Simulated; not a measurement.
**CrAgO2: properties at the relaxed cell**

This session takes CrAgO2 and sets out to compute bands, density of states and charges, locate the band edges and the effective masses and compare with the cell as listed.

Method: DFT PBE, scalar-relativistic, plane waves, PAW.

2 further runs of the same task are left out: 2 set aside as unsound or not needed.

### Step 1. The system as given

It takes space group R-3m (No. 166, trigonal). Conventional cell: a = 3.017 Å, b = 3.017 Å, c = 18.705 Å, α = 90.00°, β = 90.00°, γ = 120.00°. Cr (site symmetry -3m) is surrounded by 6 O at 2.00 Å. Around Ag (site symmetry -3m) lie 2 O at 2.13 Å. O (site symmetry 3m) is surrounded by 3 Cr at 2.00 Å and 1 Ag at 2.13 Å.

Structure file:

```cif
data_structure
_symmetry_space_group_name_H-M 'P 1'
_symmetry_Int_Tables_number 1
_cell_length_a 6.4737
_cell_length_b 6.4737
_cell_length_c 6.4737
_cell_angle_alpha 26.948
_cell_angle_beta 26.948
_cell_angle_gamma 26.948
_cell_volume 49.14
loop_
_atom_site_label
_atom_site_type_symbol
_atom_site_fract_x
_atom_site_fract_y
_atom_site_fract_z
_atom_site_occupancy
Cr1 Cr 0.50000 0.50000 0.50000 1
Ag1 Ag 0.00000 0.00000 0.00000 1
O1 O 0.11379 0.11379 0.11379 1
O2 O 0.88621 0.88621 0.88621 1
```

This cell was relaxed beforehand with the same method: volume 12.29 Å³/atom, gap on the mesh 0.39 eV, site moments up to 2.4 μB.

### Step 2. Electronic structure at the relaxed geometry

input.yaml reads:

```yaml
crystal:
  lattice:
    - [1.5084107383, 0.8708813458, 6.2350068815]
    - [-1.5084107383, 0.8708813458, 6.2350068815]
    - [0.0, -1.7417626916, 6.2350068815]
  atoms:
    - { symbol: Cr, position: [0.5, 0.5, 0.5], spin: 2.64 }
    - { symbol: Ag, position: [0.0, 0.0, 0.0] }
    - { symbol: O, position: [0.1137856654, 0.1137856654, 0.1137856654] }
    - { symbol: O, position: [0.8862143346, 0.8862143346, 0.8862143346] }
basis:
  ecutwfc: 420
kpoints:
  mp_grid: { grid: [15, 15, 15] }
  band_path:
    path:
      - [[0.0, 0.0, 0.0], [0.5, 0.5, 0.5], [0.82032706, 0.17967294, 0.5]]
      - [[0.5, -0.17967294, 0.17967294], [0.5, 0.0, 0.0], [0.0, 0.0, 0.0], [0.33983647, -0.33983647, 0.0]]
      - [[0.66016353, 0.0, 0.33983647], [0.5, 0.0, 0.5], [0.0, 0.0, 0.0]]
    npoints: 14
hamiltonian:
  xc: pbe
scf:
  occupations: { method: gaussian, width: 0.02 }
  n_extra_bands: 10
output:
  forces: true
  stress: true
  eigenvalues: true
  populations: true
  dos: { projected: true, de: 0.02, nscf_kmesh: { grid: [23, 23, 23] } }
  bader: true
magnetization:
  spin_polarized: true
checkpoint:
  read: start.run
  write: ck
  compress: false
  write_wavefunctions: false
  write_every: 100000
```

On the command line:

```console
> dft run input.yaml --threads 1 --pin off --max-ram 2560MiB --backend cpu --events-out ev --progress --plain --runs-dir out
```

Standard output:

```text
Warning: RAYON_NUM_THREADS=1 ignored (pool sized by the plan → 1); use --threads N
basis.fft_grid_basis auto: the FFT boxes are laid along the combinations [[1, 0, -1], [0, 1, -1], [0, 0, 1]] of the cell's own vectors, 3.017, 3.017 and 6.474 Å long. The dense box has 24×24×45 points. Along the cell's own vectors, as sized, it would have 45×45×45, 3.52 times as many. Of the 12 symmetry operations that the crystal satisfies within crystal.symmetry.tolerance (time reversal apart; of a slab, those that keep its plane) the dense box along the cell's own vectors carries 12, and the one as laid loses 8 of those. basis.fft_grid_basis: typed keeps the cell's own vectors: state it where this run's energies or levels are differenced outside the engine with another run's, or held beside a run that keeps those vectors.
scf.n_extra_bands = 10 over 23 filled bands (N_el = 45.0): the run solves 33 bands
Engine: dft, x86_64-unknown-linux-gnu
Pseudopotentials: kind: paw
Pseudopotential: Cr, paw, valence charge 14, recommended cutoff 420 eV (normal), Cr.paw
Pseudopotential: Ag, paw, valence charge 19, recommended cutoff 420 eV (normal), Ag.paw
Pseudopotential: O, paw, valence charge 6, recommended cutoff 420 eV (normal), O.paw
Functional definition: PBE
  parameter kappa = 0.804
  parameter beta = 0.06672455060314922
  exchange = pbe_x(kappa = kappa, mu = beta*pi^2/3)
  correlation = pbe_c(beta = beta)
Crystal: 4 atoms, lattice volume = 49.144 Å³
Basis set: ecut = 420 eV, 927 PW (Γ), FFT grids on a1−a3, a2−a3, a3, exchange–correlation on 48×48×90 points (8 copies of the dense FFT grid, shifted against one another)
Bands: 33, of which v1, the nominal top of the filled ones, is band 23 counted from 1 (22 counted from 0)
Symmetry: 12 space group operations
Space group: R-3m (ITA 166), of the structure as read, at distance tolerance 3.7e-5 Å
Magnetic group: BNS 166.97 (UNI 1327), of the structure as read, at distance tolerance 3.7e-5 Å
k-points: 344 of 3375
Non-local potential: Cr, projectors of the file, l = 0: 3, l = 1: 2, l = 2: 3, l = 3: 1
Non-local potential: Ag, projectors of the file, l = 0: 3, l = 1: 2, l = 2: 2, l = 3: 1
Non-local potential: O, projectors of the file, l = 0: 2, l = 1: 2, l = 2: 1
PAW form: soft (Blöchl's): semilocal exchange-correlation on the pseudo side does not see the compensation charge
PAW one-centre angular grid: Cr, 590 points (default); XC on 64 Gauss nodes
PAW one-centre angular grid: Ag, 590 points (default); XC on 64 Gauss nodes
PAW one-centre angular grid: O, 110 points (default); XC on 64 Gauss nodes
Initial density: read from a saved state, or passed on in memory by an earlier SCF of this step, an earlier step, the calling program or the single point that the run made first
Starting moments: Σ|m| = 2.64 μB on 1 of 4 sites; this step starts from the density that it was given
Initial wavefunctions: pseudopotential atomic-orbital guess
Functional: x = pbe(κ = 0.804, μ = 0.2195149727645171), c = pbe(β = 0.06672455060314922)
iter 1 solved again at ethr=2.19e-8 eV; its pass at ethr=3.10e-3 eV (dr2=9.84e-6 eV) is discarded
SCF iter   1: F=—  HF=-12103.551503 eV  |F-HF|=—  |Δ(HF+E_count)|=         —  Δρ=2.10e-7 (↑1.05e-7 ↓2.10e-7)  dr2=4.12e-11  dr2_m=2.65e-12  M=3.000 μB ∫|m|=3.074 μB  β_m=0.30  ethr=2.19e-8  ⟨swp⟩=3.0  Hψ=147974  notcnv=0
eigensolver tolerance schedule: the retry pair's looser diagonalisation over-reported the residual by 239000.23 of it (diagonalisation noise at an unbounded share of the residual, at the tolerance the schedule requests for it); recorded, not acted on — ethr = c·dr2/N_el stays at c = 1.0e-1
preconditioner: auto → none  [insulator: Δε(μ)=0.391 eV  Ē_g=13.584 eV  σ=0.020 eV  W_gap=1.00  n_scr=16 (ndim 8)  ℏωp=28.5 eV  f_vac=0.016  D(μ)=0.00/eV (n_scr^D=0)  ε∞_Penn≈5.4]
SCF iter   2: F=-12103.551503 eV  HF=-12103.551503 eV  |F-HF|=5.09e-11  |Δ(HF+E_count)|=   2.73e-9  Δρ=2.05e-7 (↑2.05e-7 ↓1.25e-7)  dr2=5.99e-11  dr2_m=9.33e-13  M=3.000 μB ∫|m|=3.074 μB  ethr=1.00e-12  ⟨swp⟩=4.2  Hψ=64842  notcnv=0
SCF 1 converged in 2 iterations: F = -12103.551503 eV  dr2 = 5.99e-11
NSCF: frozen V_eff on 101 k-points
NSCF: frozen V_eff on 1156 k-points
SCF converged after 2 iterations
Magnetization: 3.0000 μB (24.0000 up, 21.0000 down)
Absolute magnetization: 3.0758 μB (∫|ρ↑−ρ↓|, with the PAW one-centre terms)
Spin contamination: 0.0204 ħ² per cell (⟨S²⟩ above its minimum at these occupations)
Per-site moments (μB) at R_I (Å): [(2.402962053208249, 0.8262505410622797), (0.018243455593023792, 0.8779498283965073), (0.0019180585267139275, 0.8262505410622797), (0.0019180585267137603, 0.8262505410622797)]
Free energy (F): -12103.551503 eV
Harris-Foulkes:  -12103.551503 eV  (|F-HF|=5.09e-11)
Internal energy: -12103.551503 eV  (E = F + TS)
E sigma→0 (E₀):  -12103.551503 eV
Fermi energy:    12.611631 eV
--- Per-component energies (eV) ---
  E_band       = -529.445136
  E_kinetic    = 1216.108504
  E_local      = -4709.325192  (includes V_loc(G=0)·N_el)
  E_nonlocal   = 258.322447
  E_hartree    = 2013.091573
  E_xc         = -469.554093
  E_vxc        = -597.894839  (∫ρ·V_xc dr)
  E_paw        = -5414.461750  (= ΣΔE_a)
  E_vpaw       = -722.844901  (= ΣTr[D̂ρ^β])
  E_aug_tail   = 0.005453  (compensation charges beyond the density's cutoff)
  E_ewald      = -4997.738445
  E_smearing   = -0.000000  (= −TS)
  E_closure    = 0.000000  (closes the sum)
  Σ components = -12103.551503   (vs F -12103.551503, Δ=0.00e0)
--- Forces (eV/Å), atoms counted from 1 ---
  atom   1  Cr    -0.00000000     0.00000000     0.00000000
  atom   2  Ag    -0.00000000     0.00000000    -0.00000000
  atom   3  O      0.00000000    -0.00000000     0.00079775
  atom   4  O      0.00000000     0.00000000    -0.00079775
  max |Σ_I F_I| component: 4.63e-18 eV/Å
--- Stress (GPa, compression-positive) ---
        0.018805       0.000000       0.000000
        0.000000       0.018805      -0.000000
        0.000000      -0.000000       0.019890
  P = ⅓ Tr σ = 0.0192 GPa (0.192 kbar)
--- Band table (eV; the first three rows and the last of 688) ---
  k-point 0 ↑: bands = ["-79.3308", "-60.4770", "-42.8430", "-42.7753", "-42.7753", "-31.8229", "-31.7602", "-31.7602", "-7.3977", "-5.8854", "4.7045", "6.7942", "6.8136", "6.8136", "8.0947", "8.0947", "8.7421", "9.0246", "9.0246", "9.8988", "9.8988", "11.3082", "11.3082", "11.4654", "13.6093", "15.4061", "15.4061", "17.8956", "20.2692", "23.1580", "28.2144", "29.0840", "29.0840"]
  k-point 1 ↑: bands = ["-79.3305", "-60.4763", "-42.8427", "-42.7785", "-42.7761", "-31.8217", "-31.7671", "-31.7617", "-7.3548", "-5.8922", "4.7584", "6.6956", "6.8438", "6.8752", "8.0661", "8.1444", "8.8489", "9.0023", "9.0131", "9.6365", "9.7759", "11.3928", "11.4251", "11.4927", "13.6748", "15.2575", "15.3797", "18.1016", "20.4013", "23.3425", "27.8678", "28.5488", "29.2103"]
  k-point 2 ↑: bands = ["-79.3298", "-60.4742", "-42.8417", "-42.7875", "-42.7784", "-31.8182", "-31.7868", "-31.7660", "-7.2318", "-5.9120", "4.9109", "6.4437", "6.9293", "7.0900", "8.0001", "8.2873", "8.7546", "8.9609", "9.0725", "9.2345", "9.5347", "11.5208", "11.5739", "11.6643", "13.8093", "14.9543", "15.3136", "18.6048", "20.7780", "23.8565", "26.6359", "27.4922", "28.9817"]
  k-point 343 ↓: bands = ["-79.3177", "-57.5121", "-42.8251", "-42.7667", "-42.7643", "-28.8952", "-28.8887", "-28.8479", "-7.1834", "-5.9973", "6.2701", "6.6795", "6.9455", "7.4905", "7.7531", "8.0954", "8.1698", "8.3673", "8.4477", "10.3008", "10.3814", "14.2194", "14.4666", "14.5475", "15.2568", "16.5759", "16.5953", "17.2015", "21.5094", "23.9660", "28.0182", "29.8670", "30.1377"]
--- Löwdin populations: 4 sites ---
  site symbol       q [e]    m [muB]
     0     Cr     12.7852     2.8390
     1     Ag     18.4799     0.0808
     2      O      6.7743     0.0142
     3      O      6.7743     0.0142
  spilling = 0.004141 (of n_electrons = 45.000000)
--- Bader charges: 4 sites ---
  site symbol  charge [e]  shift [e]    m [muB]
     0     Cr      1.7511     0.0011     2.7831
     1     Ag      0.4696     0.0007     0.0728
     2      O     -1.1103     0.0002     0.0721
     3      O     -1.1103     0.0002     0.0721
  estimated error of the sums over rays = 4.1e-4 e
```

Wall time 2 min (1 thread of Intel Xeon Platinum 8488C (Sapphire Rapids), shared host); peak memory 1.7 GiB.

start.run is the saved state of the run that this one goes on from.

By site:

```
atom  moment in the atom's sphere (μB)  Löwdin electrons  Bader charge (e)  Bader volume (Å³)
 Cr1                              2.40             12.79             +1.75                8.1
 Ag2                              0.02             18.48             +0.47               18.5
  O3                              0.00              6.77             -1.11               11.3
  O4                              0.00              6.77             -1.11               11.3
```

The Löwdin counts miss 0.19 of the 45 electrons, which the atomic orbitals do not span, so they are no charges.

From bands.tsv, the levels nearest the gap at the path's corners, in eV from the valence-band top:

| point | band 21 dn | band 22 up | band 23 up | band 24 up | band 22 dn | band 25 up | band 23 dn | band 26 up |
| --- | --- | --- | --- | --- | --- | --- | --- | --- |
| Γ | -2.52 | -1.11 | -1.11 | -0.95 | 0.39 | 1.19 | 1.98 | 2.99 |
| T | -1.98 | -1.13 | -1.13 | -0.05 | 1.97 | 1.94 | 1.97 | 2.88 |
| H2 | -1.55 | -1.00 | -0.23 | -0.01 | 2.17 | 2.35 | 2.78 | 2.36 |
| H0 | -1.55 | -1.00 | -0.23 | -0.01 | 2.17 | 2.35 | 2.78 | 2.36 |
| L | -1.28 | -1.11 | -0.51 | -0.32 | 1.31 | 2.12 | 2.58 | 2.47 |
| Γ | -2.52 | -1.11 | -1.11 | -0.95 | 0.39 | 1.19 | 1.98 | 2.99 |
| S0 | -1.55 | -1.01 | -0.22 | -0.02 | 2.17 | 2.34 | 2.79 | 2.35 |
| S2 | -1.55 | -1.01 | -0.22 | -0.02 | 2.17 | 2.34 | 2.79 | 2.35 |
| F | -1.61 | -0.68 | -0.51 | -0.21 | 1.89 | 2.21 | 2.31 | 2.29 |
| Γ | -2.52 | -1.11 | -1.11 | -0.95 | 0.39 | 1.19 | 1.98 | 2.99 |

Highest filled and lowest empty level along the path:

```
distance (1/Å)  highest filled (eV)  lowest empty (eV)
          0.00                -0.95               0.39
          0.14                -0.69               0.68
          0.29                -0.28               1.32
          0.43                -0.07               1.87
          0.69                -0.03               1.77
          1.08                -0.09               1.20
          1.46                -0.36               1.53
          1.84                -0.01               2.17
          2.00                -0.10               2.10
          2.21                -0.22               1.82
          2.43                -0.30               1.44
          2.67                -0.31               1.35
          3.02                -0.39               1.47
          3.37                -0.60               0.80
          3.71                -0.94               0.41
          4.10                -0.82               0.59
          4.51                -0.31               1.29
          4.91                -0.13               1.93
          5.22                -0.02               2.17
          5.41                -0.01               2.20
          5.60                -0.10               2.07
          5.79                -0.20               1.91
          6.06                -0.26               1.34
          6.42                -0.22               0.84
          6.78                -0.67               0.72
          7.13                -0.95               0.39
```

States per cell in windows of 1 eV, from dos.tsv and pdos.tsv (zero at the valence-band top):

```csv
from,to,total,Cr 3d,Ag 4d,O 2p
-7,-6,2.91,0.36,0.56,1.84
-6,-5,4.57,0.51,1.62,2.15
-5,-4,5.47,0.42,2.72,2.15
-4,-3,5.43,0.27,3.32,1.68
-3,-2,2.39,0.16,0.91,1.19
-2,-1,0.94,0.17,0.45,0.25
-1,0,2.87,2.21,0.06,0.43
0,1,0.19,0.06,0.02,0.03
1,2,1.51,0.54,0.12,0.23
2,3,4.53,3.27,0.04,0.72
3,4,1.66,0.94,0.02,0.31
4,5,1.17,0.67,0.01,0.28
5,6,0.25,0.00,0.00,0.02
```

Below -7 eV lie 20 or so more states.

### Step 3. Seeking the band edges over the whole zone

input.yaml reads:

```yaml
crystal:
  lattice:
    - [1.5084107383, 0.8708813458, 6.2350068815]
    - [-1.5084107383, 0.8708813458, 6.2350068815]
    - [0.0, -1.7417626916, 6.2350068815]
  atoms:
    - { symbol: Cr, position: [0.5, 0.5, 0.5], spin: 2.64 }
    - { symbol: Ag, position: [0.0, 0.0, 0.0] }
    - { symbol: O, position: [0.1137856654, 0.1137856654, 0.1137856654] }
    - { symbol: O, position: [0.8862143346, 0.8862143346, 0.8862143346] }
basis:
  ecutwfc: 420
kpoints:
  mp_grid: { grid: [15, 15, 15] }
  band_path: { path: [VBM, CBM], npoints: 2 }
hamiltonian:
  xc: pbe
scf:
  occupations: { method: gaussian, width: 0.02 }
output:
  forces: false
  stress: false
  eigenvalues: true
  populations: true
magnetization:
  spin_polarized: true
checkpoint:
  read: start.run
  write: ck
  compress: false
  write_wavefunctions: false
  write_every: 100000
```

On the command line:

```console
> dft run input.yaml --threads 1 --pin off --max-ram 2560MiB --backend cpu --events-out ev --progress --plain --runs-dir out
```

Standard output (excerpt; [...] marks lines left out):

```text
Warning: checkpoint.read: basis.xc_grid differs: saved 2, current 1 (points along each axis for each point of the dense box; where the key is left out runs that use forces, runs that use the stress, dielectric runs by a finite field, finite-displacement phonons, runs of [...]
Warning: RAYON_NUM_THREADS=1 ignored (pool sized by the plan → 1); use --threads N
[...]
Pseudopotentials: kind: paw
Pseudopotential: Cr, paw, valence charge 14, recommended cutoff 420 eV (normal), Cr.paw
Pseudopotential: Ag, paw, valence charge 19, recommended cutoff 420 eV (normal), Ag.paw
Pseudopotential: O, paw, valence charge 6, recommended cutoff 420 eV (normal), O.paw
Functional definition: PBE
[...]
Crystal: 4 atoms, lattice volume = 49.144 Å³
Basis set: ecut = 420 eV, 927 PW (Γ), FFT grids on a1−a3, a2−a3, a3
Bands: 29, of which v1, the nominal top of the filled ones, is band 23 counted from 1 (22 counted from 0)
Symmetry: 12 space group operations
Space group: R-3m (ITA 166), of the structure as read, at distance tolerance 3.7e-5 Å
[...]
NSCF: frozen V_eff on 3 k-points
NSCF: frozen V_eff on 7 k-points
NSCF: frozen V_eff on 8 k-points
NSCF: frozen V_eff on 6 k-points
NSCF: frozen V_eff on 14 k-points
NSCF: frozen V_eff on 8 k-points
NSCF: frozen V_eff on 6 k-points
NSCF: frozen V_eff on 5 k-points
NSCF: frozen V_eff on 14 k-points
NSCF: frozen V_eff on 6 k-points
NSCF: frozen V_eff on 3 k-points
SCF converged after 2 iterations
Magnetization: 3.0000 μB (24.0000 up, 21.0000 down)
Absolute magnetization: 3.0758 μB (∫|ρ↑−ρ↓|, with the PAW one-centre terms)
Spin contamination: 0.0204 ħ² per cell (⟨S²⟩ above its minimum at these occupations)
Per-site moments (μB) at R_I (Å): [(2.402963772215793, 0.8262505410622797), (0.018244638515587816, 0.8779498283965073), (0.0019181593518808313, 0.8262505410622797), (0.0019181593518806772, 0.8262505410622797)]
Free energy (F): -12103.551684 eV
[...]
E sigma→0 (E₀):  -12103.551684 eV
Fermi energy:    12.611651 eV
[...]
--- Band table (eV; the first three rows and the last of 688) ---
[...]
--- Löwdin populations: 4 sites ---
  site symbol       q [e]    m [muB]
     0     Cr     12.7852     2.8390
     1     Ag     18.4799     0.0808
     2      O      6.7743     0.0142
     3      O      6.7743     0.0142
  spilling = 0.004141 (of n_electrons = 45.000000)
```

It took 29 s on 1 thread of Intel Xeon Platinum 8488C (Sapphire Rapids), shared host; peak memory 0.89 GiB.

(Part 1 of 2 ends here.)
